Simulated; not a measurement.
# C₄H₇F₃: one molecule under many settings, part 2 of 2

Gaussian basis; the settings change from run to run. Earlier steps stand in the parts before.

### Step 7. PBE0/def2-SVPD

Options: multiplicity 3, atoms shaken by 0.08 Å, D3(BJ) dispersion, high accuracy.

in.yaml

```yaml
crystal:
  periodic: [false, false, false]
  atoms:
    - {symbol: C, position_ang: [-0.194075, -1.567299, 0.035995]}
    - {symbol: C, position_ang: [-0.195429, 0.013873, -0.405720]}
    - {symbol: C, position_ang: [0.882961, 0.720461, -1.021999]}
    - {symbol: F, position_ang: [1.892018, 0.448715, -0.342501]}
    - {symbol: C, position_ang: [-0.459676, 0.889290, 1.009143]}
    - {symbol: F, position_ang: [-0.672318, 2.177366, 0.631752]}
    - {symbol: F, position_ang: [-1.400757, 0.367297, 1.624461]}
    - {symbol: H, position_ang: [0.773330, -1.595710, 0.688935]}
    - {symbol: H, position_ang: [-0.157998, -1.884507, -0.706974]}
    - {symbol: H, position_ang: [-1.094326, -1.858203, 0.754641]}
    - {symbol: H, position_ang: [-1.096384, 0.217031, -0.785531]}
    - {symbol: H, position_ang: [0.931583, -0.050741, -2.139889]}
    - {symbol: H, position_ang: [0.687631, 1.337818, -1.316788]}
    - {symbol: H, position_ang: [0.454152, 0.881259, 1.716950]}
basis:
  gaussian: {orbitals: def2-SVPD}
magnetization: {spin_polarized: true, initial_magnetization: 2}
hamiltonian: {xc: {name: PBE0}, dispersion: d3bj}
accuracy: high
output: {forces: true}
```

The run is started by

```bash
$ dft run in.yaml --threads 4 --pin off --events-out ev --progress --plain --max-ram 11315MiB
```

Log (excerpt; [...] marks lines left out):

```text
Functional definition: PBE0
  name "PBE0"
  cite "Adamo & Barone, J. Chem. Phys. 110, 6158 (1999) doi:10.1063/1.478522"
  cite "Perdew, Burke & Ernzerhof, Phys. Rev. Lett. 77, 3865 (1996) doi:10.1103/PhysRevLett.77.3865"
  parent pbe
[...]
4168 factors; integrals over basis functions are off by at most 3.4e-9 eV
[...]
mean field -12373.70386791 eV, -454.7252299479 hartree, gradient 8.5e-8 eV, S^2 2.004859; 0 other end points of the search recorded, 0 dependent functions left out
[...]
reference -12373.70387129 eV, -454.7252300720 hartree; 30, 28 occupied and 175, 177 virtual orbitals, 4168 factors
Total energy: -12373.94266389 eV, -454.7340055383 hartree
Atom 0 at    -0.194075    -1.567299     0.035995 Å, force    -0.040785    12.413475    23.621595 eV/Å
Atom 1 at    -0.195429     0.013873    -0.405720 Å, force     0.112729    -1.773983     4.268192 eV/Å
[...]
Atom 4 at    -0.459676     0.889290     1.009143 Å, force     6.034784     0.887464    -1.995129 eV/Å
Atom 5 at    -0.672318     2.177366     0.631752 Å, force    -0.716927    -0.347050     0.399553 eV/Å
Atom 6 at    -1.400757     0.367297     1.624461 Å, force    -4.462350    -1.234081     2.130522 eV/Å
Atom 7 at     0.773330    -1.595710     0.688935 Å, force    -1.528051    -0.787571    -1.382036 eV/Å
Atom 8 at    -0.157998    -1.884507    -0.706974 Å, force     1.167032   -10.957385   -21.532608 eV/Å
Atom 9 at    -1.094326    -1.858203     0.754641 Å, force     1.765287     0.784461    -1.981902 eV/Å
Atom 10 at    -1.096384     0.217031    -0.785531 Å, force    -3.942364     0.743350    -2.569191 eV/Å
Atom 11 at     0.931583    -0.050741    -2.139889 Å, force     0.233262    -2.787803    -3.312467 eV/Å
Atom 12 at     0.687631     1.337818    -1.316788 Å, force   -10.290817    39.822747   -19.314270 eV/Å
Atom 13 at     0.454152     0.881259     1.716950 Å, force    -0.733579     0.038562    -1.294907 eV/Å
Dipole moment:    -0.217220     0.062151     0.599900 e Å
```

Wall time 32 s (4 threads of Intel Xeon Platinum 8375C at 2.90GHz, shared host); peak memory 1.8 GiB.

Largest force 45.440 eV/Å, dipole 3.08 D, ⟨S²⟩ 2.005.

### Step 8. revPBE0/aug-pcseg-2

Set apart from the defaults: atoms shaken by 0.15 Å, D4 dispersion.

in.yaml

```yaml
crystal:
  periodic: [false, false, false]
  atoms:
    - {symbol: C, position_ang: [0.041900, -1.672037, 0.269224]}
    - {symbol: C, position_ang: [-0.379181, -0.067456, -0.462530]}
    - {symbol: C, position_ang: [1.171929, 0.385863, -1.046718]}
    - {symbol: F, position_ang: [1.818542, 0.545802, -0.572176]}
    - {symbol: C, position_ang: [-0.564399, 0.991475, 0.970393]}
    - {symbol: F, position_ang: [-0.570826, 1.830075, 0.683623]}
    - {symbol: F, position_ang: [-1.599473, 0.431178, 1.848579]}
    - {symbol: H, position_ang: [0.737987, -1.517652, 0.452100]}
    - {symbol: H, position_ang: [-0.164434, -2.087790, -0.821033]}
    - {symbol: H, position_ang: [-0.920391, -2.005495, 0.630569]}
    - {symbol: H, position_ang: [-1.309948, 0.027611, -0.818659]}
    - {symbol: H, position_ang: [0.906610, -0.277017, -1.961521]}
    - {symbol: H, position_ang: [0.451572, 1.583516, -1.189925]}
    - {symbol: H, position_ang: [0.037992, 0.687849, 1.789542]}
basis:
  gaussian: {orbitals: aug-pcseg-2}
hamiltonian: {xc: {name: revPBE0}, dispersion: d4}
output: {forces: true}
```

The command is unchanged.

Log (excerpt; [...] marks lines left out):

```text
Functional definition: revPBE0
  name "revPBE0"
  cite "Zhang & Yang, Phys. Rev. Lett. 80, 890 (1998) doi:10.1103/PhysRevLett.80.890"
  cite "Adamo & Barone, J. Chem. Phys. 110, 6158 (1999) doi:10.1063/1.478522"
  cite "Perdew, Burke & Ernzerhof, Phys. Rev. Lett. 77, 3865 (1996) doi:10.1103/PhysRevLett.77.3865"
[...]
1832 factors; their error is unknown
[...]
mean field -12368.94750407 eV, -454.5504368008 hartree, gradient 1.8e-5 eV, S^2 0.000000; 0 other end points of the search recorded, 0 dependent functions left out
[...]
reference -12368.94757910 eV, -454.5504395581 hartree; 29, 29 occupied and 454, 454 virtual orbitals, 1832 factors
Total energy: -12369.58598087 eV, -454.5739003904 hartree
Atom 0 at     0.041900    -1.672037     0.269224 Å, force   -38.634447    -4.983809   -16.035077 eV/Å
[...]
Atom 4 at    -0.564399     0.991475     0.970393 Å, force     3.494174   -85.122467    25.029133 eV/Å
Atom 5 at    -0.570826     1.830075     0.683623 Å, force    -3.340708    85.239208   -27.225872 eV/Å
Atom 6 at    -1.599473     0.431178     1.848579 Å, force    -3.410821     0.396518    -0.270402 eV/Å
Atom 7 at     0.737987    -1.517652     0.452100 Å, force    34.973934     6.358750    10.630455 eV/Å
Atom 8 at    -0.164434    -2.087790    -0.821033 Å, force     1.658716    -0.137101     2.010340 eV/Å
Atom 9 at    -0.920391    -2.005495     0.630569 Å, force     0.914803    -0.071973     1.833042 eV/Å
Atom 10 at    -1.309948     0.027611    -0.818659 Å, force    -3.115714     0.059174    -2.599819 eV/Å
Atom 11 at     0.906610    -0.277017    -1.961521 Å, force     2.342293     0.736040    -0.125482 eV/Å
Atom 12 at     0.451572     1.583516    -1.189925 Å, force     1.026295    -0.383696    -1.949908 eV/Å
Atom 13 at     0.037992     0.687849     1.789542 Å, force     3.473474    -0.613841     0.928030 eV/Å
Dipole moment:     0.682302     0.267915    -0.198784 e Å
```

It took 25 s on 4 threads of Intel Xeon Platinum 8375C at 2.90GHz, shared host; peak memory 2.9 GiB.

Largest force 143.825 eV/Å, dipole 3.65 D.

### Step 9. wB97X/6-31G*

This run has charge +1, multiplicity 2, atoms shaken by 0.08 Å, finite nuclei, the search for lower states set to off.

in.yaml

```yaml
crystal:
  periodic: [false, false, false]
  atoms:
    - {symbol: C, position_ang: [-0.011338, -1.382610, 0.122826]}
    - {symbol: C, position_ang: [-0.310580, 0.116780, -0.316094]}
    - {symbol: C, position_ang: [0.697251, 0.689606, -1.104090]}
    - {symbol: F, position_ang: [2.012855, 0.455663, -0.298561]}
    - {symbol: C, position_ang: [-0.534268, 1.098426, 1.172124]}
    - {symbol: F, position_ang: [-0.786776, 2.066155, 0.557285]}
    - {symbol: F, position_ang: [-1.581293, 0.326246, 1.770853]}
    - {symbol: H, position_ang: [0.823530, -1.230435, 0.695842]}
    - {symbol: H, position_ang: [-0.142697, -1.901354, -0.732565]}
    - {symbol: H, position_ang: [-0.823274, -1.896244, 0.642853]}
    - {symbol: H, position_ang: [-1.244072, 0.172362, -0.796045]}
    - {symbol: H, position_ang: [0.928544, 0.065325, -1.969797]}
    - {symbol: H, position_ang: [0.641940, 1.732683, -1.274449]}
    - {symbol: H, position_ang: [0.304121, 0.888258, 1.654976]}
basis:
  gaussian: {orbitals: "6-31G*", nuclear_model: gaussian}
total_charge: 1
magnetization: {spin_polarized: true, initial_magnetization: 1}
hamiltonian: {xc: {name: wB97X}}
scf: {lower_state_search: off}
```

Same command.

Log (excerpt; [...] marks lines left out):

```text
Functional definition: wB97X
  name "wB97X"
  cite "Chai & Head-Gordon, J. Chem. Phys. 128, 084106 (2008) doi:10.1063/1.2834918"
  cite "Becke, J. Chem. Phys. 107, 8554 (1997) doi:10.1063/1.475007"
[...]
  # The coefficients of nought are those of the uniform gas.
[...]
      + exact_x_lr(omega)
[...]
      + integral(e_c_pw_opposite_spin*poly(b97_u_opposite, 1, cos1, cos2, cos3, cos4))
[...]
1181 factors; integrals over basis functions are off by at most 9.3e-4 eV
277 factors; integrals over basis functions are off by at most 3.3e-6 eV
[...]
mean field -12396.20136319 eV, -455.5519976503 hartree, gradient 8.1e-6 eV, S^2 0.753382; 0 other end points of the search recorded, 0 dependent functions left out
reference -12396.20134478 eV, -455.5519969738 hartree; 29, 28 occupied and 90, 91 virtual orbitals, 1181 factors
Total energy: -12396.20134478 eV, -455.5519969738 hartree
Checks for a lower state left out: stability, starts, cluster_reference, orbital_swaps, neighbouring_geometries, increment
```

It took 6 s on 4 threads of Intel Xeon Platinum 8375C at 2.90GHz, shared host; peak memory 0.58 GiB.

⟨S²⟩ 0.753.

### Step 10. PBE-QIDH/ANO-RCC-VTZP

Set apart from the defaults: charge -1, multiplicity 2, density fitting with def2-universal-jkfit.

in.yaml

```yaml
crystal:
  periodic: [false, false, false]
  atoms:
    - {symbol: C, position_ang: [-0.112297, -1.460700, 0.123351]}
    - {symbol: C, position_ang: [-0.323647, 0.003369, -0.231004]}
    - {symbol: C, position_ang: [0.810819, 0.556111, -1.067653]}
    - {symbol: F, position_ang: [2.009794, 0.450989, -0.379264]}
    - {symbol: C, position_ang: [-0.521493, 0.842140, 1.012657]}
    - {symbol: F, position_ang: [-0.791382, 2.131717, 0.672798]}
    - {symbol: F, position_ang: [-1.590919, 0.389065, 1.718031]}
    - {symbol: H, position_ang: [0.801533, -1.592712, 0.706116]}
    - {symbol: H, position_ang: [-0.018107, -2.059979, -0.784445]}
    - {symbol: H, position_ang: [-0.950037, -1.848483, 0.702656]}
    - {symbol: H, position_ang: [-1.240329, 0.117112, -0.822912]}
    - {symbol: H, position_ang: [0.909968, -0.013882, -1.995782]}
    - {symbol: H, position_ang: [0.656416, 1.611076, -1.304583]}
    - {symbol: H, position_ang: [0.346680, 0.844976, 1.678934]}
basis:
  gaussian: {orbitals: ANO-RCC-VTZP, fitting: {mean_field: def2-universal-jkfit}}
total_charge: -1
magnetization: {spin_polarized: true, initial_magnetization: 1}
hamiltonian: {xc: {name: PBE-QIDH}}
output: {forces: true}
```

Launched as before.

Log (excerpt; [...] marks lines left out):

```text
Functional definition: PBE-QIDH
  name "PBE-QIDH"
  cite "Brémond, Sancho-García, Pérez-Jiménez & Adamo, J. Chem. Phys. 141, 031101 (2014) doi:10.1063/1.4890314"
  cite "Perdew, Burke & Ernzerhof, Phys. Rev. Lett. 77, 3865 (1996) doi:10.1103/PhysRevLett.77.3865"
[...]
657 factors; integrals over basis functions are off by at most 4.9e-1 eV
[...]
mean field -12397.58827791 eV, -455.6029658260 hartree, gradient 8.1e-6 eV, S^2 0.750145; 6 other end points of the search recorded, 0 dependent functions left out
7 core orbitals not correlated: weight in the atoms' cores, before any rotation towards them, 1.000 or more for the frozen orbitals, at most 0.000 for the correlated occupied ones
reference -12397.58830014 eV, -455.6029666429 hartree; 23, 22 occupied and 278, 279 virtual orbitals, 657 factors
second order -43.98510792 eV of doubles, -0.00000000 eV of singles
[...]
Atom 4 at    -0.521493     0.842140     1.012657 Å, force     0.140018    -0.280265    -0.329105 eV/Å
Atom 5 at    -0.791382     2.131717     0.672798 Å, force    -0.019950    -0.105672     0.191794 eV/Å
Atom 6 at    -1.590919     0.389065     1.718031 Å, force     0.126135     0.195268     0.005899 eV/Å
Atom 7 at     0.801533    -1.592712     0.706116 Å, force    -0.098577     0.034812    -0.110809 eV/Å
Atom 8 at    -0.018107    -2.059979    -0.784445 Å, force    -0.075099     0.147746     0.166773 eV/Å
Atom 9 at    -0.950037    -1.848483     0.702656 Å, force     0.042938     0.014544    -0.112263 eV/Å
Atom 10 at    -1.240329     0.117112    -0.822912 Å, force     0.122838    -0.078078    -0.016624 eV/Å
Atom 11 at     0.909968    -0.013882    -1.995782 Å, force    -0.101490     0.151738     0.208137 eV/Å
Atom 12 at     0.656416     1.611076    -1.304583 Å, force     0.045157    -0.173693     0.017300 eV/Å
Atom 13 at     0.346680     0.844976     1.678934 Å, force    -0.225787     0.040175    -0.113162 eV/Å
Dipole moment:     0.144634     1.211964     1.839476 e Å
```

It took 84 s on 4 threads of Intel Xeon Platinum 8375C at 2.90GHz, shared host; peak memory 1.5 GiB.

Largest force 0.454 eV/Å, ⟨S²⟩ 0.750.

### Step 11. All runs side by side

| level | charge | multiplicity | geometry | functions | energy (eV) | time |
| --- | --- | --- | --- | --- | --- | --- |
| RPBE/cc-pVTZ-DK | 0 | 1 | shaken | 308 | -12416.603 | 37 s |
| LC-wPBE/aug-cc-pVDZ | 0 | 1 | relaxed | 224 | -12407.721 | 7 s |
| RPBE/cc-pVTZ | 0 | 1 | relaxed | 308 | -12417.664 | 4.1 s |
| B2GP-PLYP/def2-mTZVPP | 0 | 1 | relaxed | 183 | -12405.353 | 11 s |
| RPA/aug-cc-pVDZ | -1 | 2 | relaxed | 224 | -12396.411 | 90 s |
| PBE0/def2-SVPD | 0 | 3 | shaken | 205 | -12373.943 | 32 s |
| revPBE0/aug-pcseg-2 | 0 | 1 | shaken | 483 | -12369.586 | 25 s |
| wB97X/6-31G* | 1 | 2 | shaken | 119 | -12396.201 | 6 s |
| PBE-QIDH/ANO-RCC-VTZP | -1 | 2 | relaxed | 308 | -12412.250 | 84 s |

### Step 12. Results

What follows sums up all 2 parts.

```
                                         quantity                  value
                                             runs                      9
                                         quickest    RPBE/cc-pVTZ, 4.1 s
                                          slowest  RPA/aug-cc-pVDZ, 90 s
spread of total energies, same state and geometry                12.3 eV
```

In words: Run time spans a factor of 22, from RPBE/cc-pVTZ to RPA/aug-cc-pVDZ. The jobs differ in tasks and options as well as level. The totals spread over 12 eV; they can't be compared across methods or bases. At the PBE0-D4/def2-TZVP geometry and in the same state, the sound runs without point charges leave forces up to 0.58 eV/Å (B2GP-PLYP/def2-mTZVPP), against 143.8 eV/Å where the atoms were moved.
